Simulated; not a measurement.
# AlFH3NO2Si: one molecule under many settings, part 2 of 2

Gaussian basis; the settings change from run to run. Earlier steps stand in the parts before.

## 7. wPBEh/def2-TZVPP

Set apart from the defaults: a grid of angular degree 23.

File in.yaml:

```yaml
crystal:
  periodic: [false, false, false]
  atoms:
    - {symbol: O, position_ang: [0.630571, -0.956037, 1.557894]}
    - {symbol: Si, position_ang: [0.464171, -0.227098, 0.092382]}
    - {symbol: O, position_ang: [1.426456, -1.135026, -0.868522]}
    - {symbol: N, position_ang: [-1.117154, 0.089955, -0.537401]}
    - {symbol: Al, position_ang: [-0.514099, 1.772730, -0.463200]}
    - {symbol: F, position_ang: [-1.160883, 3.233123, -0.859746]}
    - {symbol: H, position_ang: [0.178306, -0.542011, 2.294666]}
    - {symbol: H, position_ang: [2.027027, -1.728105, -0.411003]}
    - {symbol: H, position_ang: [-1.845894, -0.553930, -0.822172]}
basis:
  gaussian: {orbitals: def2-TZVPP, final_grid: {core_spheres: 8, valence_spheres: 7, degree: 23}}
hamiltonian: {xc: {name: wPBEh}}
output: {forces: true}
```

Launch:

```console
> dft run in.yaml --threads 4 --pin off --events-out ev --progress --plain --max-ram 10444MiB
```

Log, shortened:

```text
Functional definition: wPBEh
  name "wPBEh"
  cite "Heyd, Scuseria & Ernzerhof, J. Chem. Phys. 118, 8207 (2003) doi:10.1063/1.1564060"
  cite "Krukau, Vydrov, Izmaylov & Scuseria, J. Chem. Phys. 125, 224106 (2006) doi:10.1063/1.2404663"
  cite "Heyd & Scuseria, J. Chem. Phys. 120, 7274 (2004) doi:10.1063/1.1668634"
  cite "Ernzerhof & Perdew, J. Chem. Phys. 109, 3313 (1998) doi:10.1063/1.476928"
  cite "Perdew, Burke & Ernzerhof, Phys. Rev. Lett. 77, 3865 (1996) doi:10.1103/PhysRevLett.77.3865"
  parent pbe
[...]
1381 factors; their error is unknown
110 factors; integrals over basis functions are off by at most 3.9e-7 eV
[...]
mean field -22820.62726517 eV, -838.6425836184 hartree, gradient 8.5e-6 eV, S^2 0.000000; 0 other end points of the search recorded, 0 dependent functions left out
[...]
reference -22820.62731105 eV, -838.6425853042 hartree; 31, 31 occupied and 219, 219 virtual orbitals, 1381 factors
Total energy: -22820.62731105 eV, -838.6425853042 hartree
Atom 0 at     0.630571    -0.956037     1.557894 Å, force    -0.052128     0.054897     0.093790 eV/Å
Atom 1 at     0.464171    -0.227098     0.092382 Å, force     0.004010     0.001882    -0.004307 eV/Å
Atom 2 at     1.426456    -1.135026    -0.868522 Å, force     0.076356    -0.071810     0.056621 eV/Å
Atom 3 at    -1.117154     0.089955    -0.537401 Å, force    -0.030732    -0.009241    -0.017502 eV/Å
Atom 4 at    -0.514099     1.772730    -0.463200 Å, force     0.005684    -0.019287     0.004143 eV/Å
Atom 5 at    -1.160883     3.233123    -0.859746 Å, force    -0.012204     0.024200    -0.007332 eV/Å
Atom 6 at     0.178306    -0.542011     2.294666 Å, force     0.052581    -0.056902    -0.070741 eV/Å
Atom 7 at     2.027027    -1.728105    -0.411003 Å, force    -0.061798     0.057844    -0.062966 eV/Å
Atom 8 at    -1.845894    -0.553930    -0.822172 Å, force     0.018231     0.018418     0.008294 eV/Å
Dipole moment:    -0.053187    -0.232606     0.323288 e Å
```

Wall time 3.3 s (4 threads of INTEL XEON PLATINUM 8581C at 2.10GHz, shared host); peak memory 0.76 GiB.

Largest force 0.121 eV/Å, dipole 1.93 D.

## 8. BLYP/6-31++G**

This run has charge +1, multiplicity 2, coordinates scaled by 1.25, D4 dispersion.

File in.yaml:

```yaml
crystal:
  periodic: [false, false, false]
  atoms:
    - {symbol: O, position_ang: [0.788213, -1.195047, 1.947368]}
    - {symbol: Si, position_ang: [0.580213, -0.283872, 0.115478]}
    - {symbol: O, position_ang: [1.783070, -1.418783, -1.085653]}
    - {symbol: N, position_ang: [-1.396443, 0.112444, -0.671751]}
    - {symbol: Al, position_ang: [-0.642624, 2.215912, -0.578999]}
    - {symbol: F, position_ang: [-1.451104, 4.041404, -1.074682]}
    - {symbol: H, position_ang: [0.222882, -0.677514, 2.868333]}
    - {symbol: H, position_ang: [2.533784, -2.160131, -0.513753]}
    - {symbol: H, position_ang: [-2.307367, -0.692413, -1.027715]}
basis:
  gaussian: {orbitals: "6-31++G**"}
total_charge: 1
magnetization: {spin_polarized: true, initial_magnetization: 1}
hamiltonian: {xc: {name: BLYP}, dispersion: d4}
output: {forces: true}
```

Same command.

Log, shortened:

```text
Functional definition: BLYP
  name "BLYP"
  cite "Becke, Phys. Rev. A 38, 3098 (1988) doi:10.1103/PhysRevA.38.3098"
  cite "Lee, Yang & Parr, Phys. Rev. B 37, 785 (1988) doi:10.1103/PhysRevB.37.785"
[...]
1302 factors; their error is unknown
[...]
mean field -22811.97274536 eV, -838.3245358816 hartree, gradient 1.9e-5 eV, S^2 0.761362; 10 other end points of the search recorded, 0 dependent functions left out
[...]
reference -22811.97325723 eV, -838.3245546922 hartree; 31, 30 occupied and 109, 110 virtual orbitals, 1302 factors
Total energy: -22812.37625361 eV, -838.3393645360 hartree
Atom 0 at     0.788213    -1.195047     1.947368 Å, force    -2.631347     3.590005     0.259954 eV/Å
Atom 1 at     0.580213    -0.283872     0.115478 Å, force     1.319901    -3.084770     0.540103 eV/Å
Atom 2 at     1.783070    -1.418783    -1.085653 Å, force     0.415144    -0.483553     4.016349 eV/Å
Atom 3 at    -1.396443     0.112444    -0.671751 Å, force    -1.098894    -1.945773     0.029731 eV/Å
Atom 4 at    -0.642624     2.215912    -0.578999 Å, force    -1.640060     1.946084    -1.078216 eV/Å
Atom 5 at    -1.451104     4.041404    -1.074682 Å, force     1.645734    -3.779010     1.054475 eV/Å
Atom 6 at     0.222882    -0.677514     2.868333 Å, force     2.177361    -1.896495    -3.815803 eV/Å
Atom 7 at     2.533784    -2.160131    -0.513753 Å, force    -3.173713     3.041970    -1.852680 eV/Å
Atom 8 at    -2.307367    -0.692413    -1.027715 Å, force     2.985875     2.611541     0.846087 eV/Å
Dipole moment:    -0.143790    -0.424139     0.424040 e Å
```

Wall time 7.5 s (4 threads of INTEL XEON PLATINUM 8581C at 2.10GHz, shared host).

Largest force 4.785 eV/Å, ⟨S²⟩ 0.761.

## 9. PBEsol/def2-SVP

Options: high accuracy.

File in.yaml:

```yaml
crystal:
  periodic: [false, false, false]
  atoms:
    - {symbol: O, position_ang: [0.630571, -0.956037, 1.557894]}
    - {symbol: Si, position_ang: [0.464171, -0.227098, 0.092382]}
    - {symbol: O, position_ang: [1.426456, -1.135026, -0.868522]}
    - {symbol: N, position_ang: [-1.117154, 0.089955, -0.537401]}
    - {symbol: Al, position_ang: [-0.514099, 1.772730, -0.463200]}
    - {symbol: F, position_ang: [-1.160883, 3.233123, -0.859746]}
    - {symbol: H, position_ang: [0.178306, -0.542011, 2.294666]}
    - {symbol: H, position_ang: [2.027027, -1.728105, -0.411003]}
    - {symbol: H, position_ang: [-1.845894, -0.553930, -0.822172]}
basis:
  gaussian: {orbitals: def2-SVP}
hamiltonian: {xc: {name: PBEsol}}
accuracy: high
output: {forces: true}
```

The command is unchanged.

Log, shortened:

```text
Functional definition: PBEsol
  name "PBEsol"
  cite "Perdew et al., Phys. Rev. Lett. 100, 136406 (2008) doi:10.1103/PhysRevLett.100.136406"
  cite "Perdew, Burke & Ernzerhof, Phys. Rev. Lett. 77, 3865 (1996) doi:10.1103/PhysRevLett.77.3865"
  parent pbesol
[...]
2255 factors; integrals over basis functions are off by at most 1.6e-8 eV
[...]
mean field -22747.14659536 eV, -835.9422188096 hartree, gradient 6.5e-8 eV, S^2 0.000000; 0 other end points of the search recorded, 0 dependent functions left out
[...]
reference -22747.14659951 eV, -835.9422189621 hartree; 31, 31 occupied and 76, 76 virtual orbitals, 2255 factors
Total energy: -22747.14659951 eV, -835.9422189621 hartree
Atom 0 at     0.630571    -0.956037     1.557894 Å, force     0.452944    -0.763618     0.185880 eV/Å
Atom 1 at     0.464171    -0.227098     0.092382 Å, force     0.115253     0.690926     0.074441 eV/Å
Atom 2 at     1.426456    -1.135026    -0.868522 Å, force     0.004797    -0.022846    -0.936666 eV/Å
Atom 3 at    -1.117154     0.089955    -0.537401 Å, force    -0.268512     0.205039    -0.101478 eV/Å
Atom 4 at    -0.514099     1.772730    -0.463200 Å, force     0.488297    -0.135010     0.217006 eV/Å
Atom 5 at    -1.160883     3.233123    -0.859746 Å, force    -0.336997     0.670026    -0.203535 eV/Å
Atom 6 at     0.178306    -0.542011     2.294666 Å, force    -0.368921     0.358458     0.608673 eV/Å
Atom 7 at     2.027027    -1.728105    -0.411003 Å, force     0.480389    -0.468162     0.378902 eV/Å
Atom 8 at    -1.845894    -0.553930    -0.822172 Å, force    -0.567250    -0.534813    -0.223224 eV/Å
Dipole moment:    -0.063448    -0.324972     0.337580 e Å
```

Run time: 2.6 s. Hardware: 4 threads of INTEL XEON PLATINUM 8581C at 2.10GHz, shared host.

Largest force 0.937 eV/Å, dipole 2.27 D.

## 10. r2SCAN/cc-pVTZ

Set apart from the defaults: charge +1, multiplicity 2, restricted open-shell orbitals, D4 dispersion.

in.yaml: that of step 9 with these lines changed.

```diff
@@ -13,5 +13,6 @@
 basis:
-  gaussian: {orbitals: def2-SVP}
-hamiltonian: {xc: {name: PBEsol}}
-accuracy: high
+  gaussian: {orbitals: cc-pVTZ}
+total_charge: 1
+magnetization: {spin_polarized: false, initial_magnetization: 1}
+hamiltonian: {xc: {name: r2SCAN}, dispersion: d4}
 output: {forces: true}
```

Launched as before.

Log, shortened:

```text
Functional definition: r2SCAN
  name "r2SCAN"
  cite "Furness, Kaplan, Ning, Perdew & Sun, J. Phys. Chem. Lett. 11, 8208 (2020) doi:10.1021/acs.jpclett.0c02405"
  cite "Furness, Kaplan, Ning, Perdew & Sun, J. Phys. Chem. Lett. 11, 9248 (2020) doi:10.1021/acs.jpclett.0c03077"
  parent r2scan
[...]
1383 factors; their error is unknown
[...]
mean field -22819.74784125 eV, -838.6102653855 hartree, gradient 1.5e-5 eV, S^2 0.750000; 2 other end points of the search recorded, 0 dependent functions left out
[...]
reference -22819.74785962 eV, -838.6102660603 hartree; 31, 30 occupied and 199, 200 virtual orbitals, 1383 factors
Total energy: -22819.79394148 eV, -838.6119595376 hartree
Atom 0 at     0.630571    -0.956037     1.557894 Å, force     0.072874     1.187433    -0.584893 eV/Å
Atom 1 at     0.464171    -0.227098     0.092382 Å, force     0.054060    -4.945709     0.201943 eV/Å
Atom 2 at     1.426456    -1.135026    -0.868522 Å, force    -0.554066     1.119560     0.000185 eV/Å
Atom 3 at    -1.117154     0.089955    -0.537401 Å, force     2.165193     1.729202     0.888966 eV/Å
Atom 4 at    -0.514099     1.772730    -0.463200 Å, force    -2.659425     1.697857    -1.335328 eV/Å
Atom 5 at    -1.160883     3.233123    -0.859746 Å, force     0.661487    -0.480904     0.335611 eV/Å
Atom 6 at     0.178306    -0.542011     2.294666 Å, force    -0.153718    -0.122349     0.530481 eV/Å
Atom 7 at     2.027027    -1.728105    -0.411003 Å, force     0.390388    -0.145061     0.096893 eV/Å
Atom 8 at    -1.845894    -0.553930    -0.822172 Å, force     0.023208    -0.040029    -0.133858 eV/Å
Dipole moment:     0.107246    -0.073815     0.413190 e Å
```

Run time: 10 s. Hardware: 4 threads of INTEL XEON PLATINUM 8581C at 2.10GHz, shared host; peak memory 0.54 GiB.

Largest force 4.950 eV/Å.

## 11. The runs in one table

| level | charge | multiplicity | geometry | functions | energy (eV) | time |
| --- | --- | --- | --- | --- | --- | --- |
| r2SCAN50/aug-pcseg-2 | 0 | 1 | shaken | 353 | -22819.137 | 7 s |
| HSE06/def2-SVP | 0 | 1 | relaxed | 107 | -22802.470 | 1.6 s |
| rPW86-PBE/def2-TZVPP | 0 | 3 | relaxed | 250 | -22861.010 | 50 s |
| PBE/ANO-RCC-VTZP | 0 | 3 | relaxed, point charge | 230 | -22851.418 | 58 s |
| PBE0-DH/aug-cc-pVDZ | 0 | 3 | relaxed | 173 | -22809.881 | 18 s |
| wPBEh/def2-TZVPP | 0 | 1 | relaxed | 250 | -22820.627 | 3.3 s |
| BLYP/6-31++G** | 1 | 2 | scaled | 140 | -22812.376 | 7.5 s |
| PBEsol/def2-SVP | 0 | 1 | relaxed | 107 | -22747.147 | 2.6 s |
| r2SCAN/cc-pVTZ | 1 | 2 | relaxed | 230 | -22819.794 | 10 s |

## 12. What came out

The summary covers parts 1 to 2.

```
                                         quantity                   value
                                             runs                       9
                                         quickest   HSE06/def2-SVP, 1.6 s
                                          slowest  PBE/ANO-RCC-VTZP, 58 s
spread of total energies, same state and geometry                 73.5 eV
                  dipole, same state and geometry          1.93 to 2.27 D
```

In words: PBE/ANO-RCC-VTZP took 36 times as long as HSE06/def2-SVP. The jobs differ in tasks and options as well as level. Total energies at one charge and spin differ by 73 eV between levels, so only differences within one level mean anything. At the PBE0-D4/def2-TZVP geometry and in the same state, the sound runs without point charges leave forces up to 0.94 eV/Å (PBEsol/def2-SVP).

Hardware used for the timed runs behind this: 4 threads of Intel Xeon Platinum 8581C. The machines were shared with other jobs. The program was a development build.
